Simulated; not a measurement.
**YAs: how the settings move a single-point run**

How sensitive is a single-point run of YAs to its settings? A reference run comes first, then one run with altered input.

The COD entry's cell or inner coordinates are ideal or old and differ from later refinements, so a difference from it is no clean test against experiment.

Method: reference: DFT, PBEsol, PAW with the program's default frozen-core files, scalar-relativistic; levels and slopes on a fine mesh, independent-particle optical spectra.

## 1. The structure to begin with

The structure is cubic, space group Fm-3m (No. 225). Conventional cell: a = 5.748 Å, b = 5.748 Å, c = 5.748 Å, α = 90.00°, β = 90.00°, γ = 90.00°. Y (site symmetry m-3m) is surrounded by 6 As at 2.87 Å. Around As (site symmetry m-3m) lie 6 Y at 2.87 Å.

Coordinates:

```
CELL_PARAMETERS angstrom
0.00000 2.87404 2.87404
2.87404 0.00000 2.87404
2.87404 2.87404 0.00000
ATOMIC_POSITIONS crystal
Y 0.50000 0.50000 0.50000
As 0.00000 0.00000 0.00000
```

## 2. Baseline

input.yaml

```yaml
crystal:
  lattice:
    - [0.0, 2.87404090834, 2.87404090834]
    - [2.87404090834, 0.0, 2.87404090834]
    - [2.87404090834, 2.87404090834, 0.0]
  atoms:
    - { symbol: "Y", position: [0.5, 0.5, 0.5] }
    - { symbol: As, position: [0.0, 0.0, 0.0] }
kpoints:
  mp_grid: { grid: [10, 10, 10] }
scf:
  occupations: { method: fermi_dirac, width: 0.1 }
hamiltonian:
  xc: pbesol
  pseudopotentials: { kind: paw }
output:
  forces: true
  stress: true
  eigenvalues: true
  eigenstates:
    nscf_kmesh: { grid: [16, 16, 16] }
    de_dk: true
    e_range: [-14, 14]
  optics:
    e_range: [0, 20]
    de: 0.2
    sigma: 0.15
    bands: { spectra_wanted_up_to: 20 }
    nscf_kmesh: { grid: [16, 16, 16] }
    drude_damping: 0.1
checkpoint:
  write: ck
  write_wavefunctions: false
```

Run with:

```console
> dft run input.yaml --threads 1 --pin off --max-ram 3072MiB --backend cpu --events-out ev --progress --plain --runs-dir out
```

From the output:

```text
[...]
Basis set: ecut = 420 eV, 941 PW (Γ), exchange–correlation on 60×60×60 points (8 copies of the dense FFT grid, shifted against one another)
[...]
k-points: 47 of 1000
[...]
SCF iter   1: F=—  HF=-8611.286807 eV  |F-HF|=—  |Δ(HF+E_count)|=         —  Δρ=2.11e-3  dr2=2.20e-3  ethr=1.77e-3  ⟨swp⟩=5.8  Hψ=3726  notcnv=0
preconditioner: auto → Kerker (q_TF=auto, 2.468 Å⁻¹)  [metal: Δε(μ)=0.079 eV  Ē_g=7.515 eV  σ=0.100 eV  W_gap=0.19  n_scr=14 (ndim 8)  ℏωp=15.2 eV  f_vac=0.000  D(μ)=0.26/eV (n_scr^D=0)]
SCF iter   2: F=—  HF=-8611.285480 eV  |F-HF|=—  |Δ(HF+E_count)|=   1.33e-3  Δρ=1.20e-3  dr2=6.78e-4  ethr=8.46e-6  ⟨swp⟩=2.0  Hψ=1618  notcnv=0
[...]
SCF iter   7: F=—  HF=-8611.285382 eV  |F-HF|=—  |Δ(HF+E_count)|=   1.37e-9  Δρ=1.37e-6  dr2=8.79e-10  ethr=7.18e-11  ⟨swp⟩=2.0  Hψ=1352  notcnv=0
SCF iter   8: F=-8611.285382 eV  HF=-8611.285382 eV  |F-HF|=3.64e-12  |Δ(HF+E_count)|=  1.24e-10  Δρ=1.92e-7  dr2=6.65e-12  ethr=1.00e-12  ⟨swp⟩=4.0  Hψ=3798  notcnv=0
[...]
SCF converged after 8 iterations
Free energy (F): -8611.285382 eV
[...]
E sigma→0 (E₀):  -8611.281231 eV
[...]
Fermi energy:    10.836012 eV
[...]
  P = ⅓ Tr σ = 0.0063 GPa (0.063 kbar)
[...]
```

Wall time 39 s (1 thread of Intel Xeon 6975P-C (Granite Rapids), shared host); peak memory 1.1 GiB.

## 3. Changed: chi_scale 0.1, ecutwfc 450 eV, accuracy high

input.yaml, as its differences from that of step 2:

```diff
@@ -12,2 +12,3 @@
   occupations: { method: fermi_dirac, width: 0.1 }
+  initial_density: { chi_scale: 0.1 }
 hamiltonian:
@@ -33 +34,4 @@
   write_wavefunctions: false
+basis:
+  ecutwfc: "450 eV"
+accuracy: high
```

Run with:

```console
> dft run input.yaml --threads 1 --pin off --max-ram 3072MiB --backend cpu --events-out ev --progress --plain --runs-dir out
```

The log of the run:

```text
Engine: dft
Pseudopotentials: kind: paw
Pseudopotential: Y, paw, valence charge 11, recommended cutoff 420 eV (normal), Y.paw
Pseudopotential: As, paw, valence charge 15, recommended cutoff 420 eV (normal), As.paw
Functional definition: PBEsol
  exchange = pbesol_x
  correlation = pbesol_c
Crystal: 2 atoms, lattice volume = 47.480 Å³
Basis set: ecut = 450 eV, 965 PW (Γ), exchange–correlation on 72×72×72 points (8 copies of the dense FFT grid, shifted against one another)
Bands: 17, of which v1, the nominal top of the filled ones, is band 13 counted from 1 (12 counted from 0)
Symmetry: 48 space group operations
Space group: Fm-3m (ITA 225), of the structure as read, at distance tolerance 3.6e-5 Å
k-points: 47 of 1000
Non-local potential: Y, projectors of the file, l = 0: 3, l = 1: 2, l = 2: 2, l = 3: 1
Non-local potential: As, projectors of the file, l = 0: 2, l = 1: 2, l = 2: 3, l = 3: 1
PAW form: soft (Blöchl's): semilocal exchange-correlation on the pseudo side does not see the compensation charge
PAW frozen core: Y, regenerated for the run's functional, and the local potential with it (the file was generated under x = pbe(κ = 0.804, μ = 0.2195149727645171), c = pbe(β = 0.06672455060314922))
PAW frozen core: As, regenerated for the run's functional, and the local potential with it (the file was generated under x = pbe(κ = 0.804, μ = 0.2195149727645171), c = pbe(β = 0.06672455060314922))
PAW one-centre angular grid: Y, 590 points (default); XC on 64 Gauss nodes
PAW one-centre angular grid: As, 590 points (default); XC on 64 Gauss nodes
Initial density: superposition of atomic densities (chi_scale 0.1, normalization cell, long waves kept (reshape's long-wave potential 0.00 eV rms))
Initial wavefunctions: pseudopotential atomic-orbital guess
Functional: x = pbesol(κ = 0.804, μ = 0.12345679012345678), c = pbesol(β = 0.046)
SCF iter   1: F=—  HF=-8611.441193 eV  |F-HF|=—  |Δ(HF+E_count)|=         —  Δρ=3.34e-2  dr2=5.03e-1  ethr=3.10e-3  ⟨swp⟩=5.8  Hψ=3671  notcnv=0
preconditioner: auto → Kerker (q_TF=auto, 2.468 Å⁻¹)  [metal: Δε(μ)=0.203 eV  Ē_g=7.261 eV  σ=0.100 eV  W_gap=0.42  n_scr=14 (ndim 8)  ℏωp=15.2 eV  f_vac=0.000  D(μ)=0.29/eV (n_scr^D=0)]
SCF iter   2: F=—  HF=-8611.326080 eV  |F-HF|=—  |Δ(HF+E_count)|=   1.15e-1  Δρ=1.91e-2  dr2=1.41e-1  ethr=1.94e-3  ⟨swp⟩=2.0  Hψ=1342  notcnv=0
SCF iter   3: F=—  HF=-8611.292375 eV  |F-HF|=—  |Δ(HF+E_count)|=   3.37e-2  Δρ=6.09e-3  dr2=1.37e-2  ethr=5.43e-4  ⟨swp⟩=2.0  Hψ=1551  notcnv=0
SCF iter   4: F=—  HF=-8611.285797 eV  |F-HF|=—  |Δ(HF+E_count)|=   6.58e-3  Δρ=1.97e-3  dr2=2.49e-3  ethr=5.27e-5  ⟨swp⟩=2.0  Hψ=1524  notcnv=0
SCF iter   5: F=—  HF=-8611.285684 eV  |F-HF|=—  |Δ(HF+E_count)|=   1.13e-4  Δρ=4.92e-4  dr2=1.47e-4  ethr=9.57e-6  ⟨swp⟩=2.0  Hψ=951  notcnv=0
SCF iter   6: F=—  HF=-8611.285680 eV  |F-HF|=—  |Δ(HF+E_count)|=   4.29e-6  Δρ=8.00e-5  dr2=3.99e-6  ethr=5.65e-7  ⟨swp⟩=2.0  Hψ=1358  notcnv=0
SCF iter   7: F=—  HF=-8611.285681 eV  |F-HF|=—  |Δ(HF+E_count)|=   7.61e-7  Δρ=2.24e-5  dr2=2.12e-7  ethr=1.54e-8  ⟨swp⟩=2.1  Hψ=1370  notcnv=0
SCF iter   8: F=—  HF=-8611.285681 eV  |F-HF|=—  |Δ(HF+E_count)|=   6.27e-8  Δρ=3.00e-6  dr2=4.72e-9  ethr=8.16e-10  ⟨swp⟩=3.0  Hψ=1432  notcnv=0
SCF iter   9: F=—  HF=-8611.285681 eV  |F-HF|=—  |Δ(HF+E_count)|=  4.95e-10  Δρ=3.65e-7  dr2=4.95e-11  ethr=1.81e-11  ⟨swp⟩=2.0  Hψ=1364  notcnv=0
SCF iter  10: F=-8611.285681 eV  HF=-8611.285681 eV  |F-HF|=1.82e-12  |Δ(HF+E_count)|=  1.82e-12  Δρ=6.35e-8  dr2=1.25e-12  ethr=1.00e-12  ⟨swp⟩=5.2  Hψ=3271  notcnv=0
SCF 1 converged in 10 iterations: F = -8611.285681 eV  dr2 = 1.25e-12
NSCF: frozen V_eff on 145 k-points
Optics k sum: 0 of 145 k-points
[...]
NSCF: frozen V_eff on 145 k-points
output.optics: what the bands over the 44 summed would add to eps1, eps2 and the energy-loss function is held between a lower and an upper bound (6 Lanczos steps). eps1, eps2 and their loss function (loss_summed_bands) are given on every row as the summed bands alone make them. Along an axis, on a row where the two bounds hold the loss function to about 1 % of the greater of itself and 0.5 % of |1/eps|, its cell (loss_completed) is given, with the completed eps1 and eps2 that it is formed of (a cell that is left empty reads nan in the table and null in the record). The two bounds hold it so along every axis on all 100 rows up to 20.000 eV. The run works to bound the rows up to 20.000 eV and no higher ones: a peak of the loss function over that energy may be left empty with no warning. To have the run work for it, set output.optics.bands.spectra_wanted_up_to to a higher energy. perfect_screening_sum, loss_f_sum_n_eff and, beside carriers, perfect_screening_limit are those of loss_summed_bands: over the bounded function the two sums would run over rows that are not all bounded, and lack what the bands left out lay past the top of the energy grid. Bounded is said of the bands left out alone, which are those that the basis at basis.ecutwfc holds: it says nothing of that cutoff, of the k-point mesh, of what the sum inside its cells errs by (eps2_relative_error), of the factors of all_electron_strengths, nor of how far the SCF is converged. The bands left out are taken at the k-points, and what their mean over the points' cells stands off that by is in neither bound: the run's estimate of it, which the test of a row counts in, is 0.01 % of |eps| at the most among the values given; where the mean stood off by over 0.5 % the points' spread read 0.1 to 3 times that
SCF converged after 10 iterations
Free energy (F): -8611.285681 eV
Harris-Foulkes:  -8611.285681 eV  (|F-HF|=1.82e-12)
Internal energy: -8611.277379 eV  (E = F + TS)
E sigma→0 (E₀):  -8611.281530 eV
Entropy (-TS):   -0.008302 eV (-4.151 meV/atom)
Fermi energy:    10.835955 eV
--- Per-component energies (eV) ---
  E_band       = -312.862909
  E_kinetic    = 410.727641
  E_local      = -2296.428838  (includes V_loc(G=0)·N_el)
  E_nonlocal   = -617.216624
  E_hartree    = 1146.948623
  E_xc         = -252.434541
  E_vxc        = -280.134165  (∫ρ·V_xc dr)
  E_paw        = -4566.537673  (= ΣΔE_a)
  E_vpaw       = 176.291844  (= ΣTr[D̂ρ^β])
  E_aug_tail   = 0.000008  (compensation charges beyond the density's cutoff)
  E_ewald      = -2437.451177
  E_core_change = 1.115201  (= ΣΔE_core)
  E_smearing   = -0.008302  (= −TS)
  E_closure    = -0.000000  (closes the sum)
  Σ components = -8611.285681   (vs F -8611.285681, Δ=0.00e0)
--- Forces (eV/Å), atoms counted from 1 ---
  atom   1  Y      0.00000000     0.00000000    -0.00000000
  atom   2  As    -0.00000000     0.00000000    -0.00000000
  max |Σ_I F_I| component: 3.92e-29 eV/Å
--- Stress (GPa, compression-positive) ---
        0.005825       0.000000       0.000000
       -0.000000       0.005825      -0.000000
        0.000000       0.000000       0.005825
  P = ⅓ Tr σ = 0.0058 GPa (0.058 kbar)
--- Band table (eV; the first three rows and the last of 47) ---
  k-point 0: bands = ["-31.3079", "-23.5947", "-23.5947", "-23.5788", "-23.5788", "-23.5788", "-11.2860", "-11.2860", "-11.2860", "-0.2187", "11.3892", "11.3892", "11.3892", "12.2237", "12.2237", "12.2237", "13.0482"]
  k-point 1: bands = ["-31.3064", "-23.5947", "-23.5947", "-23.5787", "-23.5787", "-23.5787", "-11.3102", "-11.2874", "-11.2874", "-0.1012", "10.3889", "10.7784", "10.7784", "12.4454", "12.4454", "12.5679", "13.7799"]
  k-point 2: bands = ["-31.3026", "-23.5950", "-23.5950", "-23.5787", "-23.5785", "-23.5785", "-11.3727", "-11.2910", "-11.2910", "0.2254", "8.9595", "9.9569", "9.9569", "12.8074", "12.8896", "12.8896", "15.1521"]
  k-point 46: bands = ["-31.2886", "-23.5948", "-23.5927", "-23.5786", "-23.5779", "-23.5772", "-11.4378", "-11.4022", "-11.3684", "1.0067", "8.2664", "8.6183", "8.6405", "12.9269", "14.3276", "14.7372", "15.4645"]
--- Fermi surface from the table of eigenstates, both spin states counted (twice the sheets' area in a run without spin) ---
  How far the three rows differ hints at the mesh's error and does not bound it.
  reading                E - E_F (eV)   area (Å⁻²)  resistivity times mean free path along x, y, z (Ω·m²), under one mean free path over the surface
  by tetrahedra                0.0001        4.961  6.1622e-15  6.1622e-15  6.1622e-15
  by the states' slopes       -0.0183        5.779  5.2899e-15  5.2899e-15  5.2899e-15
  on every second point        0.0407        2.626  1.1643e-14  1.1643e-14  1.1643e-14
```

Wall time 40 s (1 thread of Intel Xeon 6975P-C (Granite Rapids), shared host); peak memory 1 GiB.

Changing the start, cutoff and accuracy level hardly moves the energy: -0.1 meV/atom.

## 4. Side by side

| run | ending | energy change | pressure (GPa) | gap (eV) | force (eV/Å) | cycles | time |
| --- | --- | --- | --- | --- | --- | --- | --- |
| reference | converged | 0 | 0.0 | 0.00 | 0.00 | - | 39 s |
| 1: chi_scale 0.1, ecutwfc 450 eV, accuracy high | converged | -0.1 meV/atom | 0.0 | 0.00 | 0.00 | 10 | 40 s |

Residual by cycle in the longest SCF loop of each run; runs are numbered as in the table. The quantity is the density residual dr2, in eV.

| cycle | reference | run 1 |
| --- | --- | --- |
| 1 | 0.0022 | 0.503 |
| 2 | 6.8e-4 | 0.141 |
| 3 | 1.5e-4 | 0.0137 |
| 4 | 3.4e-6 | 0.00249 |
| 5 | 2.2e-7 | 1.5e-4 |
| 6 | 1.9e-8 | 4.0e-6 |
| 7 | 8.8e-10 | 2.1e-7 |
| 8 | 6.7e-12 | 4.7e-9 |
| 9 | - | 4.9e-11 |
| 10 | - | 1.2e-12 |

What this shows: Changing the start, cutoff and accuracy level leaves the energy as it was (-0.1 meV/atom).
